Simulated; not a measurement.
# InP: Hf on a In site

What does Hf on a In site do to the electrons of InP (Fm-3m host)? The defect is relaxed in a supercell and its densities are compared with the perfect crystal's.

Computed with an electronic-structure code (DFT PBE, scalar-relativistic, plane waves, PAW, unless a step's input says otherwise).

## 1. The structure to begin with

Symmetry: Fm-3m, No. 225, cubic system. Conventional cell: a = 5.710 Å, b = 5.710 Å, c = 5.710 Å, α = 90.00°, β = 90.00°, γ = 90.00°. In (site symmetry m-3m) is surrounded by 6 P at 2.86 Å. P (site symmetry m-3m) is surrounded by 6 In at 2.85 to 2.86 Å.

As a file:

```
In P
1.0
     0.00000    8.56500    8.56500
     8.56500    0.00000    8.56500
     8.56500    8.56500    0.00000
In P
27 27
Direct
  0.00000 0.00000 0.00000
  0.00000 0.00000 0.33333
  0.00000 0.00000 0.66667
  0.00000 0.33333 0.00000
  0.00000 0.33333 0.33333
  0.00000 0.33333 0.66667
  0.00000 0.66667 0.00000
  0.00000 0.66667 0.33333
  0.00000 0.66667 0.66667
  0.33333 0.00000 0.00000
  0.33333 0.00000 0.33333
  0.33333 0.00000 0.66667
  0.33333 0.33333 0.00000
  0.33333 0.33333 0.33333
  0.33333 0.33333 0.66667
  0.33333 0.66667 0.00000
  0.33333 0.66667 0.33333
  0.33333 0.66667 0.66667
  0.66667 0.00000 0.00000
  0.66667 0.00000 0.33333
  0.66667 0.00000 0.66667
  0.66667 0.33333 0.00000
  0.66667 0.33333 0.33333
  0.66667 0.33333 0.66667
  0.66667 0.66667 0.00000
  0.66667 0.66667 0.33333
  0.66667 0.66667 0.66667
  0.16667 0.16667 0.16667
  0.16667 0.16667 0.50000
  0.16667 0.16667 0.83333
  0.16667 0.50000 0.16667
  0.16667 0.50000 0.50000
  0.16667 0.50000 0.83333
  0.16667 0.83333 0.16667
  0.16667 0.83333 0.50000
  0.16667 0.83333 0.83333
  0.50000 0.16667 0.16667
  0.50000 0.16667 0.50000
  0.50000 0.16667 0.83333
  0.50000 0.50000 0.16667
  0.50000 0.50000 0.50000
  0.50000 0.50000 0.83333
  0.50000 0.83333 0.16667
  0.50000 0.83333 0.50000
  0.50000 0.83333 0.83333
  0.83333 0.16667 0.16667
  0.83333 0.16667 0.50000
  0.83333 0.16667 0.83333
  0.83333 0.50000 0.16667
  0.83333 0.50000 0.50000
  0.83333 0.50000 0.83333
  0.83333 0.83333 0.16667
  0.83333 0.83333 0.50000
  0.83333 0.83333 0.83333
```

The runs take a perfect supercell of 54 atoms; the defect goes to fractional position (0.000, 0.000, 0.000).

## 2. The perfect supercell

Input file input.yaml:

```yaml
crystal:
  lattice:
    - [0.0, 8.565, 8.565]
    - [8.565, 0.0, 8.565]
    - [8.565, 8.565, 0.0]
  atoms:
    - { symbol: In, position: [0.0, 0.0, 0.0] }
    - { symbol: In, position: [0.0, 0.0, 0.333333] }
    - { symbol: In, position: [0.0, 0.0, 0.666667] }
    - { symbol: In, position: [0.0, 0.333333, 0.0] }
    - { symbol: In, position: [0.0, 0.333333, 0.333333] }
    - { symbol: In, position: [0.0, 0.333333, 0.666667] }
    - { symbol: In, position: [0.0, 0.666667, 0.0] }
    - { symbol: In, position: [0.0, 0.666667, 0.333333] }
    - { symbol: In, position: [0.0, 0.666667, 0.666667] }
    - { symbol: In, position: [0.333333, 0.0, 0.0] }
    - { symbol: In, position: [0.333333, 0.0, 0.333333] }
    - { symbol: In, position: [0.333333, 0.0, 0.666667] }
    - { symbol: In, position: [0.333333, 0.333333, 0.0] }
    - { symbol: In, position: [0.333333, 0.333333, 0.333333] }
    - { symbol: In, position: [0.333333, 0.333333, 0.666667] }
    - { symbol: In, position: [0.333333, 0.666667, 0.0] }
    - { symbol: In, position: [0.333333, 0.666667, 0.333333] }
    - { symbol: In, position: [0.333333, 0.666667, 0.666667] }
    - { symbol: In, position: [0.666667, 0.0, 0.0] }
    - { symbol: In, position: [0.666667, 0.0, 0.333333] }
    - { symbol: In, position: [0.666667, 0.0, 0.666667] }
    - { symbol: In, position: [0.666667, 0.333333, 0.0] }
    - { symbol: In, position: [0.666667, 0.333333, 0.333333] }
    - { symbol: In, position: [0.666667, 0.333333, 0.666667] }
    - { symbol: In, position: [0.666667, 0.666667, 0.0] }
    - { symbol: In, position: [0.666667, 0.666667, 0.333333] }
    - { symbol: In, position: [0.666667, 0.666667, 0.666667] }
    - { symbol: P, position: [0.166667, 0.166667, 0.166667] }
    - { symbol: P, position: [0.166667, 0.166667, 0.5] }
    - { symbol: P, position: [0.166667, 0.166667, 0.833333] }
    - { symbol: P, position: [0.166667, 0.5, 0.166667] }
    - { symbol: P, position: [0.166667, 0.5, 0.5] }
    - { symbol: P, position: [0.166667, 0.5, 0.833333] }
    - { symbol: P, position: [0.166667, 0.833333, 0.166667] }
    - { symbol: P, position: [0.166667, 0.833333, 0.5] }
    - { symbol: P, position: [0.166667, 0.833333, 0.833333] }
    - { symbol: P, position: [0.5, 0.166667, 0.166667] }
    - { symbol: P, position: [0.5, 0.166667, 0.5] }
    - { symbol: P, position: [0.5, 0.166667, 0.833333] }
    - { symbol: P, position: [0.5, 0.5, 0.166667] }
    - { symbol: P, position: [0.5, 0.5, 0.5] }
    - { symbol: P, position: [0.5, 0.5, 0.833333] }
    - { symbol: P, position: [0.5, 0.833333, 0.166667] }
    - { symbol: P, position: [0.5, 0.833333, 0.5] }
    - { symbol: P, position: [0.5, 0.833333, 0.833333] }
    - { symbol: P, position: [0.833333, 0.166667, 0.166667] }
    - { symbol: P, position: [0.833333, 0.166667, 0.5] }
    - { symbol: P, position: [0.833333, 0.166667, 0.833333] }
    - { symbol: P, position: [0.833333, 0.5, 0.166667] }
    - { symbol: P, position: [0.833333, 0.5, 0.5] }
    - { symbol: P, position: [0.833333, 0.5, 0.833333] }
    - { symbol: P, position: [0.833333, 0.833333, 0.166667] }
    - { symbol: P, position: [0.833333, 0.833333, 0.5] }
    - { symbol: P, position: [0.833333, 0.833333, 0.833333] }
basis:
  ecutwfc: 420
  fft_grid_basis: typed
kpoints:
  mp_grid: { grid: [1, 1, 1] }
hamiltonian:
  xc: pbe
  pseudopotentials: { kind: paw }
scf:
  occupations: { method: gaussian, width: 0.05 }
output:
  forces: true
  stress: false
  eigenvalues: true
  bader: false
  write_density: true
  volumetric_format: npy
```

Run with:

```console
$ dft run input.yaml --threads 8 --pin off --max-ram 16384MiB --backend cpu --events-out ev --progress --plain --runs-dir out
```

The log of the run, shortened:

```text
Warning: the atoms were moved onto the symmetric positions of the space group found under crystal.symmetry.tolerance 1.0e-5 (fractional; no operation is sought that the atoms, as they stand in a round, miss by more than twice it, and no atom is moved by as much as it), and the run uses [...]
Warning: RAYON_NUM_THREADS=8 ignored (pool sized by the plan → 8); use --threads N
[...]
Pseudopotentials: kind: paw
Pseudopotential: In, paw, valence charge 13, recommended cutoff 420 eV (normal), In.paw
Pseudopotential: P, paw, valence charge 5, recommended cutoff 420 eV (normal), P.paw
Functional definition: PBE
[...]
Crystal: 54 atoms, lattice volume = 1256.644 Å³
Basis set: ecut = 420 eV, 24597 PW (Γ), exchange–correlation on 162×162×162 points (8 copies of the dense FFT grid, shifted against one another)
[...]
SCF iter   7: F=-171528.289588 eV  HF=-171528.289588 eV  |F-HF|=2.01e-8  |Δ(HF+E_count)|=   3.95e-7  Δρ=2.14e-6  dr2=4.44e-8  ethr=2.06e-11  ⟨swp⟩=57.0  Hψ=2060  notcnv=0
[...]
SCF converged after 7 iterations
Free energy (F): -171528.289588 eV
[...]
E sigma→0 (E₀):  -171528.066686 eV
Entropy (-TS):   -0.445804 eV (-8.256 meV/atom)
Fermi energy:    7.960410 eV
[...]
--- Forces (eV/Å), atoms counted from 1 ---
  atom   1  In     0.00000000     0.00000000    -0.00000000
  atom   2  In     0.00000000     0.00000000    -0.00000000
  atom   3  In    -0.00000000     0.00000000    -0.00000000
  atom   4  In    -0.00000000     0.00000000     0.00000000
  atom   5  In    -0.00000000     0.00000000    -0.00000000
  atom   6  In     0.00000000     0.00000000    -0.00000000
  atom   7  In    -0.00000000     0.00000000    -0.00000000
  atom   8  In    -0.00000000     0.00000000     0.00000000
[...]
--- Band table (eV) ---
[...]
```

It took 6 s on 8 threads of Arm Neoverse V2, shared host; peak memory 1.4 GiB.

[end of part 1 of 4]
